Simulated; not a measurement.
# ZrH2+ (doublet): correlated methods under varied settings

Aim: run ZrH2+ (doublet) at one geometry under a spread of methods and options, and see what each costs and gives.

Program: an electronic-structure code, Gaussian basis. Level of theory: the settings change from run to run. These are calculated values, not measurements.

23 further runs of the same task are left out: 9 for a known fault of the program, 6 that didn't finish, 8 set aside as unsound or not needed. Runs told in other sessions of the task aren't counted.

**1. What is computed**

The geometry is a PBE0/def2-TZVP stationary point (not a proven minimum) of the parent state, kept for this charge and spin. No spin-orbit coupling is included. Elements past krypton take def2 core potentials.

3 atoms, charge 1, spin multiplicity 2.

Atoms are counted from 1 here; the program's logs count them from 0.

Bond lengths: Zr1–H2 1.963 Å, Zr1–H3 1.963 Å. Angles: H2–Zr1–H3 180.0°.

**2. CCSDT on ROHF/def2-SVP**

in.yaml reads:

```yaml
crystal:
  periodic: [false, false, false]
  atoms:
    - {symbol: Zr, position_ang: [0.000000, 0.000000, 0.000000]}
    - {symbol: H, position_ang: [0.000000, 0.000000, -1.963300]}
    - {symbol: H, position_ang: [0.000000, 0.000000, 1.963300]}
basis:
  gaussian: {orbitals: def2-SVP, point_charges: [{charge: 1.00, position_ang: [3.415, 0.083, 0.125]}]}
total_charge: 1
magnetization: {spin_polarized: false, initial_magnetization: 1}
correlation: {method: ccsdt, electrons: outside_noble_gas}
scf: {omitted_lower_state_checks: [cluster_reference]}
```

Started as:

```
$ dft run in.yaml --threads 1 --pin off --events-out ev --progress --plain --max-ram 2393MiB
```

Output (excerpt; [...] marks lines left out):

```text
Functional definition: HF
  name "HF"
  cite "Fock, Z. Phys. 61, 126 (1930) doi:10.1007/BF01340294"
  parent pbe
[...]
731 factors; integrals over basis functions are off by at most 2.6e-7 eV
[...]
mean field -1283.05478928 eV, -47.1513938204 hartree, gradient 2.8e-6 eV, S^2 0.750000; 11 other end points of the search recorded, 0 dependent functions left out
4 core orbitals not correlated: weight in the atoms' cores, before any rotation towards them, 0.999 or more for the frozen orbitals, at most 0.000 for the correlated occupied ones
reference -1283.05478928 eV, -47.1513938204 hartree; 3, 2 occupied and 34, 35 virtual orbitals, 731 factors
second order -1.39648033 eV of doubles, -0.00246784 eV of singles
cycle   1  -1.71196607 eV  change   -3.1e-1 eV  update   5.1e-2
[...]
cycle  37  -1.92741930 eV  change    3.7e-8 eV  update   4.7e-7
Total energy: -1284.98220858 eV, -47.2222251731 hartree
Checks for a lower state left out: cluster_reference
```

It took 10 s on 1 thread of Arm Neoverse V1, shared host.

From the report: correlation -1.9274 eV; T1 0.041; largest double amplitude 0.07.

**3. CASSCF(5,6)/def2-SVP**

in.yaml reads:

```yaml
crystal:
  periodic: [false, false, false]
  atoms:
    - {symbol: Zr, position_ang: [0.000000, 0.000000, 0.000000]}
    - {symbol: H, position_ang: [0.000000, 0.000000, -1.963300]}
    - {symbol: H, position_ang: [0.000000, 0.000000, 1.963300]}
basis:
  gaussian: {orbitals: def2-SVP, point_charges: [{charge: 1.00, position_ang: [4.428, -0.090, -0.102]}]}
total_charge: 1
magnetization: {spin_polarized: false, initial_magnetization: 1}
correlation: {active_space: {window: {electrons: 5, orbitals: 6}}}
```

Launched as before.

Output (excerpt; [...] marks lines left out):

```text
Functional definition: HF
  name "HF"
  cite "Fock, Z. Phys. 61, 126 (1930) doi:10.1007/BF01340294"
  parent pbe
[...]
436 factors; integrals over basis functions are off by at most 1.5e-3 eV
[...]
mean field -1284.07784712 eV, -47.1889905025 hartree, gradient 1.6e-6 eV, S^2 0.750000; 17 other end points of the search recorded, 0 dependent functions left out
reference -1284.07784712 eV, -47.1889905025 hartree; 7, 6 occupied and 34, 35 virtual orbitals, 436 factors
state -1285.06014874 eV, -47.2250894211 hartree
[...]
Total energy: -1285.06014874 eV, -47.2250894211 hartree
```

It took 4.8 s on 1 thread of Arm Neoverse V1, shared host.

From the report: 300 determinants; active occupations 1.97, 1.96, 1.00, 0.04, 0.02, 0.01.

**4. CCSD on UHF/def2-mTZVP**

in.yaml reads:

```yaml
crystal:
  periodic: [false, false, false]
  atoms:
    - {symbol: Zr, position_ang: [0.000000, 0.000000, 0.000000]}
    - {symbol: H, position_ang: [0.000000, 0.000000, -1.963300]}
    - {symbol: H, position_ang: [0.000000, 0.000000, 1.963300]}
basis:
  gaussian: {orbitals: def2-mTZVP}
total_charge: 1
magnetization: {spin_polarized: true, initial_magnetization: 1}
correlation: {method: ccsd, electrons: outside_noble_gas}
output: {forces: true}
```

Launched as before.

Output (excerpt; [...] marks lines left out):

```text
Functional definition: HF
  name "HF"
  cite "Fock, Z. Phys. 61, 126 (1930) doi:10.1007/BF01340294"
  parent pbe
[...]
463 factors; integrals over basis functions are off by at most 2.2e-4 eV
[...]
mean field -1287.56456884 eV, -47.3171251621 hartree, gradient 8.3e-6 eV, S^2 0.751384; 29 other end points of the search recorded, 0 dependent functions left out
determinant -1287.56456884 eV, -47.3171251621 hartree, with singles and doubles -1288.82561513 eV, -47.3634677588 hartree
determinant -1286.77577193 eV, -47.2881374103 hartree, with singles and doubles -1288.11666139 eV, -47.3374141892 hartree
determinant -1286.77483107 eV, -47.2881028344 hartree, with singles and doubles -1287.79057538 eV, -47.3254307495 hartree
determinant -1286.63566360 eV, -47.2829885244 hartree, with singles and doubles -1287.69418799 eV, -47.3218885782 hartree
[...]
determinant -1285.18310197 eV, -47.2296078690 hartree, with singles and doubles -1286.83175677 eV, -47.2901948155 hartree
4 core orbitals not correlated: weight in the atoms' cores, before any rotation towards them, 0.999 or more for the frozen orbitals, at most 0.000 for the correlated occupied ones
reference -1287.56456884 eV, -47.3171251621 hartree; 3, 2 occupied and 32, 33 virtual orbitals, 463 factors
second order -0.89059649 eV of doubles, -0.00000000 eV of singles
cycle   1  -1.25304900 eV  change   -2.8e-2 eV  update   9.5e-3
[...]
cycle  15  -1.25643870 eV  change    4.6e-9 eV  update   3.6e-7
[...]
Total energy: -1288.82100753 eV, -47.3632984325 hartree
Atom 0 at     0.000000     0.000000     0.000000 Å, force     0.000000    -0.000000    -0.000000 eV/Å
Atom 1 at     0.000000     0.000000    -1.963300 Å, force     0.000000    -0.000000     0.066663 eV/Å
Atom 2 at     0.000000     0.000000     1.963300 Å, force    -0.000000     0.000000    -0.066663 eV/Å
Dipole moment:     0.000000    -0.000000    -0.000000 e Å
```

It took 4.4 s on 1 thread of Arm Neoverse V1, shared host.

From the report: ⟨S²⟩ of the determinant 0.751 (pure doublet: 0.75); correlation -1.2564 eV; T1 0.013; largest double amplitude 0.05.

**5. CASSCF(5,5)/def2-SVP**

in.yaml reads:

```yaml
crystal:
  periodic: [false, false, false]
  atoms:
    - {symbol: Zr, position_ang: [0.000000, 0.000000, 0.000000]}
    - {symbol: H, position_ang: [0.000000, 0.000000, -1.963300]}
    - {symbol: H, position_ang: [0.000000, 0.000000, 1.963300]}
basis:
  gaussian: {orbitals: def2-SVP}
total_charge: 1
magnetization: {spin_polarized: false, initial_magnetization: 1}
correlation: {active_space: {window: {electrons: 5, orbitals: 5}}}
output: {forces: true}
```

Launched as before.

Output (excerpt; [...] marks lines left out):

```text
Functional definition: HF
  name "HF"
  cite "Fock, Z. Phys. 61, 126 (1930) doi:10.1007/BF01340294"
  parent pbe
[...]
436 factors; integrals over basis functions are off by at most 1.5e-3 eV
[...]
mean field -1287.51925772 eV, -47.3154600093 hartree, gradient 2.2e-6 eV, S^2 0.750000; 13 other end points of the search recorded, 0 dependent functions left out
reference -1287.51925772 eV, -47.3154600093 hartree; 7, 6 occupied and 34, 35 virtual orbitals, 436 factors
state -1288.32465693 eV, -47.3450578844 hartree
[...]
Total energy: -1288.32465693 eV, -47.3450578844 hartree
Atom 0 at     0.000000     0.000000     0.000000 Å, force     0.000000    -0.000000    -0.000000 eV/Å
Atom 1 at     0.000000     0.000000    -1.963300 Å, force    -0.000000     0.000000     0.151259 eV/Å
Atom 2 at     0.000000     0.000000     1.963300 Å, force    -0.000000    -0.000000    -0.151259 eV/Å
Dipole moment:     0.000000    -0.000000    -0.000000 e Å
```

It took 2.4 s on 1 thread of Arm Neoverse V1, shared host.

From the report: 100 determinants; active occupations 1.98, 1.97, 1.00, 0.03, 0.02.

**6. CCSDT on ROHF/def2-mTZVP**

in.yaml: that of step 5 with these lines changed.

```diff
@@ -7,6 +7,6 @@
 basis:
-  gaussian: {orbitals: def2-SVP}
+  gaussian: {orbitals: def2-mTZVP, fitting: {mean_field: def2-universal-jkfit}}
 total_charge: 1
 magnetization: {spin_polarized: false, initial_magnetization: 1}
-correlation: {active_space: {window: {electrons: 5, orbitals: 5}}}
-output: {forces: true}
+correlation: {method: ccsdt, electrons: outside_noble_gas}
+accuracy: high
```

The command is unchanged.

Output (excerpt; [...] marks lines left out):

```text
Functional definition: HF
  name "HF"
  cite "Fock, Z. Phys. 61, 126 (1930) doi:10.1007/BF01340294"
  parent pbe
[...]
291 factors; integrals over basis functions are off by at most 9.2e-1 eV
[...]
mean field -1287.55341819 eV, -47.3167153834 hartree, gradient 1.6e-8 eV, S^2 0.750000; 16 other end points of the search recorded, 0 dependent functions left out
[...]
determinant -1287.55341819 eV, -47.3167153834 hartree, with singles and doubles -1288.80351250 eV, -47.3626555019 hartree
determinant -1286.74695188 eV, -47.2870782931 hartree, with singles and doubles -1288.09534748 eV, -47.3366309173 hartree
determinant -1286.51649208 eV, -47.2786090516 hartree, with singles and doubles -1287.92506480 eV, -47.3303731446 hartree
determinant -1284.70383472 eV, -47.2119951226 hartree, with singles and doubles -1286.74134299 eV, -47.2868721703 hartree
determinant -1284.53704141 eV, -47.2058655812 hartree, with singles and doubles -1287.07337344 eV, -47.2990740644 hartree
determinant -1284.16944502 eV, -47.1923566633 hartree, with singles and doubles -1286.26827404 eV, -47.2694872068 hartree
4 core orbitals not correlated: weight in the atoms' cores, before any rotation towards them, 0.999 or more for the frozen orbitals, at most 0.000 for the correlated occupied ones
reference -1287.55341819 eV, -47.3167153834 hartree; 3, 2 occupied and 32, 33 virtual orbitals, 291 factors
second order -0.88553966 eV of doubles, -0.00101059 eV of singles
cycle   1  -1.11346072 eV  change   -2.3e-1 eV  update   4.7e-2
[...]
cycle  31  -1.28601370 eV  change  -4.6e-10 eV  update  5.2e-10
Total energy: -1288.83943189 eV, -47.3639755153 hartree
```

It took 4.4 s on 1 thread of Arm Neoverse V1, shared host.

From the report: correlation -1.2860 eV; T1 0.014; largest double amplitude 0.05.

**7. HF (ROHF)/def2-SVPD**

in.yaml reads:

```yaml
crystal:
  periodic: [false, false, false]
  atoms:
    - {symbol: Zr, position_ang: [0.000000, 0.000000, 0.000000]}
    - {symbol: H, position_ang: [0.000000, 0.000000, -1.963300]}
    - {symbol: H, position_ang: [0.000000, 0.000000, 1.963300]}
basis:
  gaussian: {orbitals: def2-SVPD}
total_charge: 1
magnetization: {spin_polarized: false, initial_magnetization: 1}
hamiltonian: {xc: hf, pseudopotentials: {relativity: scalar}}
accuracy: high
output: {forces: true, orbitals: {seedname: orbitals}}
```

Launched as before.

Output (excerpt; [...] marks lines left out):

```text
Functional definition: HF
  name "HF"
  cite "Fock, Z. Phys. 61, 126 (1930) doi:10.1007/BF01340294"
  parent pbe
[...]
926 factors; integrals over basis functions are off by at most 3.0e-9 eV
[...]
mean field -1287.56792702 eV, -47.3172485730 hartree, gradient 8.5e-8 eV, S^2 0.750000; 6 other end points of the search recorded, 0 dependent functions left out
[...]
reference -1287.56792702 eV, -47.3172485730 hartree; 7, 6 occupied and 43, 44 virtual orbitals, 926 factors
Total energy: -1287.56792702 eV, -47.3172485730 hartree
Relativity: scalar
Atom 0 at     0.000000     0.000000     0.000000 Å, force    -0.000000    -0.000000    -0.000000 eV/Å
Atom 1 at     0.000000     0.000000    -1.963300 Å, force     0.000000     0.000000     0.420053 eV/Å
Atom 2 at     0.000000     0.000000     1.963300 Å, force     0.000000    -0.000000    -0.420053 eV/Å
Dipole moment:     0.000000    -0.000000     0.000000 e Å
```

Wall time 1.4 s (1 thread of Arm Neoverse V1, shared host).

**8. CCSDT on UHF/def2-TZVP**

in.yaml reads:

```yaml
crystal:
  periodic: [false, false, false]
  atoms:
    - {symbol: Zr, position_ang: [0.000000, 0.000000, 0.000000]}
    - {symbol: H, position_ang: [0.000000, 0.000000, -1.963300]}
    - {symbol: H, position_ang: [0.000000, 0.000000, 1.963300]}
basis:
  gaussian: {orbitals: def2-TZVP}
total_charge: 1
magnetization: {spin_polarized: true, initial_magnetization: 1}
correlation: {method: ccsdt, electrons: outside_noble_gas}
accuracy: high
output: {forces: true}
```

Launched as before.

Output (excerpt; [...] marks lines left out):

```text
Functional definition: HF
  name "HF"
  cite "Fock, Z. Phys. 61, 126 (1930) doi:10.1007/BF01340294"
  parent pbe
[...]
923 factors; integrals over basis functions are off by at most 3.0e-9 eV
[...]
mean field -1287.92767870 eV, -47.3304692034 hartree, gradient 6.5e-8 eV, S^2 0.752872; 30 other end points of the search recorded, 0 dependent functions left out
determinant -1287.92767870 eV, -47.3304692034 hartree, with singles and doubles -1289.82883904 eV, -47.4003355575 hartree
determinant -1287.08960557 eV, -47.2996705839 hartree, with singles and doubles -1289.10629196 eV, -47.3737824417 hartree
determinant -1287.02239064 eV, -47.2972004810 hartree, with singles and doubles -1288.54822565 eV, -47.3532738833 hartree
determinant -1286.87580934 eV, -47.2918137175 hartree, with singles and doubles -1288.88301913 eV, -47.3655773168 hartree
[...]
determinant -1285.40401874 eV, -47.2377264105 hartree, with singles and doubles -1287.57358361 eV, -47.3174564489 hartree
4 core orbitals not correlated: weight in the atoms' cores, before any rotation towards them, 0.999 or more for the frozen orbitals, at most 0.000 for the correlated occupied ones
reference -1287.92767870 eV, -47.3304692034 hartree; 3, 2 occupied and 45, 46 virtual orbitals, 923 factors
second order -1.44648949 eV of doubles, -0.00000000 eV of singles
cycle   1  -1.73641824 eV  change   -2.9e-1 eV  update   4.7e-2
[...]
cycle  30  -1.91103047 eV  change   1.0e-11 eV  update  4.2e-10
[...]
Total energy: -1289.83870917 eV, -47.4006982778 hartree
Atom 0 at     0.000000     0.000000     0.000000 Å, force     0.000000     0.000000    -0.000000 eV/Å
Atom 1 at     0.000000     0.000000    -1.963300 Å, force    -0.000000    -0.000000     0.423260 eV/Å
Atom 2 at     0.000000     0.000000     1.963300 Å, force    -0.000000     0.000000    -0.423260 eV/Å
Dipole moment:     0.000000     0.000000    -0.000000 e Å
```

Wall time 1.9 min (1 thread of Arm Neoverse V1, shared host); peak memory 0.68 GiB.

From the report: ⟨S²⟩ of the determinant 0.753 (pure doublet: 0.75); correlation -1.9110 eV; T1 0.013; largest double amplitude 0.05.

**9. All runs side by side**

Where basis and cores are those of an earlier FCI/def2-SVP run (-1289.3420 eV), and the records show the same count of frozen orbitals and kind of state, the miss against it is given; a blank cell means that this couldn't be shown.

```csv
level,correlated,functions,energy (eV),from FCI (meV),time
CCSDT on ROHF/def2-SVP (beside a point charge),outside noble gas,41,-1284.9822,,10 s
"CASSCF(5,6)/def2-SVP (beside a point charge)",,41,-1285.0601,,4.8 s
CCSD on UHF/def2-mTZVP,outside noble gas,39,-1288.8210,,4.4 s
"CASSCF(5,5)/def2-SVP",,41,-1288.3247,1017.3,2.4 s
CCSDT on ROHF/def2-mTZVP,outside noble gas,39,-1288.8394,,4.4 s
HF (ROHF)/def2-SVPD (relativity set),,50,-1287.5679,,1.4 s
CCSDT on UHF/def2-TZVP,outside noble gas,52,-1289.8387,,1.9 min
```

**10. Results**

| quantity | value |
| --- | --- |
| runs | 7 |
| quickest | HF (ROHF)/def2-SVPD (relativity set), 1.4 s |
| slowest | CCSDT on UHF/def2-TZVP, 1.9 min |

What this shows: Total energies in different bases, with other cores or another treatment of relativity can't be set against each other. CCSDT on UHF/def2-TZVP took 85 times as long as HF (ROHF)/def2-SVPD (relativity set); the jobs differ in more than the method. Hartree-Fock, CASSCF and CASCI lack dynamic correlation by design.
